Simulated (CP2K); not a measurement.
## YHSe: one setting at a time in CP2K

Simulated with CP2K 2026.2. This is a test of settings. The cell began as a database structure and was relaxed with r2SCAN in plane waves (unnamed code). It may be hypothetical. All runs are without spin polarisation.

Space group P-6m2 (No. 187), hexagonal; conventional cell a = 3.839 Å, c = 3.919 Å, 16.67 Å³ an atom. Y is surrounded by 3 H at 2.22 Å and 6 Se at 2.96 Å; H is surrounded by 3 Y at 2.22 Å and 6 Se at 2.96 Å; Se is surrounded by 6 Y at 2.96 Å and 6 H at 2.96 Å.

The base run uses PBE in the SZV-MOLOPT-SR basis.

```
&GLOBAL
 PROJECT run
 RUN_TYPE ENERGY_FORCE
 PRINT_LEVEL LOW
&END GLOBAL
&FORCE_EVAL
 METHOD QS
 STRESS_TENSOR ANALYTICAL
 &DFT
  BASIS_SET_FILE_NAME BASIS_MOLOPT
  POTENTIAL_FILE_NAME GTH_POTENTIALS
  &QS
   EXTRAPOLATION USE_GUESS
  &END QS
  &MGRID
   CUTOFF 350
   REL_CUTOFF 50
  &END MGRID
  &XC
   &XC_FUNCTIONAL PBE
   &END XC_FUNCTIONAL
  &END XC
  &KPOINTS
   SCHEME MONKHORST-PACK 5 5 5
   SYMMETRY F
   FULL_GRID F
  &END KPOINTS
  &SCF
   ADDED_MOS 9
   EPS_SCF 1e-6
   MAX_SCF 80
   &DIAGONALIZATION
   &END DIAGONALIZATION
   &MIXING
    METHOD BROYDEN_MIXING
    ALPHA 0.3
   &END MIXING
   &SMEAR
    METHOD FERMI_DIRAC
    ELECTRONIC_TEMPERATURE [K] 232
   &END SMEAR
   &PRINT
    &ITERATION_INFO
    &END ITERATION_INFO
   &END PRINT
  &END SCF
  &PRINT
   &BAND_STRUCTURE
    FILE_NAME bands.bs
    ADDED_MOS 6
    &KPOINT_SET
     UNITS B_VECTOR
     SPECIAL_POINT 0.00000000 0.00000000 0.00000000
     NPOINTS 0
    &END KPOINT_SET
    &KPOINT_SET
     UNITS B_VECTOR
     SPECIAL_POINT 0.50000000 0.00000000 0.00000000
     NPOINTS 0
    &END KPOINT_SET
    &KPOINT_SET
     UNITS B_VECTOR
     SPECIAL_POINT 0.33333333 0.33333333 0.00000000
     NPOINTS 0
    &END KPOINT_SET
    &KPOINT_SET
     UNITS B_VECTOR
     SPECIAL_POINT 0.00000000 0.00000000 0.50000000
     NPOINTS 0
    &END KPOINT_SET
    &KPOINT_SET
     UNITS B_VECTOR
     SPECIAL_POINT 0.50000000 0.00000000 0.50000000
     NPOINTS 0
    &END KPOINT_SET
    &KPOINT_SET
     UNITS B_VECTOR
     SPECIAL_POINT 0.33333333 0.33333333 0.50000000
     NPOINTS 0
    &END KPOINT_SET
   &END BAND_STRUCTURE
  &END PRINT
 &END DFT
 &SUBSYS
  &CELL
   A 3.83893015 0.00000000 0.00000000
   B -1.91946508 3.32461104 0.00000000
   C 0.00000000 -0.00000000 3.91875101
  &END CELL
  &COORD
   SCALED
   Y -0.00000000 -0.00000000 -0.00000000
   H 0.33333333 0.66666667 0.00000000
   Se 0.66666667 0.33333333 0.50000000
  &END COORD
  &KIND Y
   BASIS_SET SZV-MOLOPT-SR-GTH
   POTENTIAL GTH-PBE
  &END KIND
  &KIND H
   BASIS_SET SZV-MOLOPT-SR-GTH
   POTENTIAL GTH-PBE
  &END KIND
  &KIND Se
   BASIS_SET SZV-MOLOPT-SR-GTH
   POTENTIAL GTH-PBE
  &END KIND
 &END SUBSYS
 &PRINT
  &STRESS_TENSOR
  &END STRESS_TENSOR
  &FORCES
  &END FORCES
 &END PRINT
&END FORCE_EVAL
```

Command: `cp2k.psmp -i run.inp`. It took 7.4 s on 2 threads of Arm Neoverse V1, with other jobs on the host, peak memory 0.2 GiB.

It converged with a gap of 1.55 eV and a pressure of -2.67 GPa (positive in compression). Pressures on CP2K's grid carry noise of some tenths of a GPa.

Each further run moved one setting: XC_FUNCTIONAL (functional, with the PBE potentials kept); ALPHA (mixing weight); CUTOFF (density grid cutoff in Ry). Changes are from the base run, which isn't itself converged in every setting; energies of another Hamiltonian, functional, basis or charge aren't compared, and those at a high electronic temperature are mostly its entropy term. CP2K's gap is over the listed points.

| setting | how it ended | gap change (eV) | energy change (meV/atom) | pressure change (GPa) | time (s) |
| --- | --- | --- | --- | --- | --- |
| XC_FUNCTIONAL = BLYP | converged | 0.13 | – | 3.97 | 6.8 |
| ALPHA = 0.05 | converged | 0.00 | 0.0 | 0.00 | 9 |
| CUTOFF = 280 | converged | 0.00 | 0.0 | 0.00 | 7.8 |
| XC_FUNCTIONAL = PADE | converged | -0.15 | – | -4.54 | 7.5 |
| XC_FUNCTIONAL = OLYP | converged | 0.04 | – | 0.97 | 8.8 |
| CUTOFF = 60 (poor on purpose) | converged | 0.13 | 1148.0 | -32.04 | 6.5 |

ALPHA = 0.05 changes nothing that matters here. CUTOFF = 280 changes nothing that matters here.

The runs are scalar-relativistic, without spin-orbit coupling.
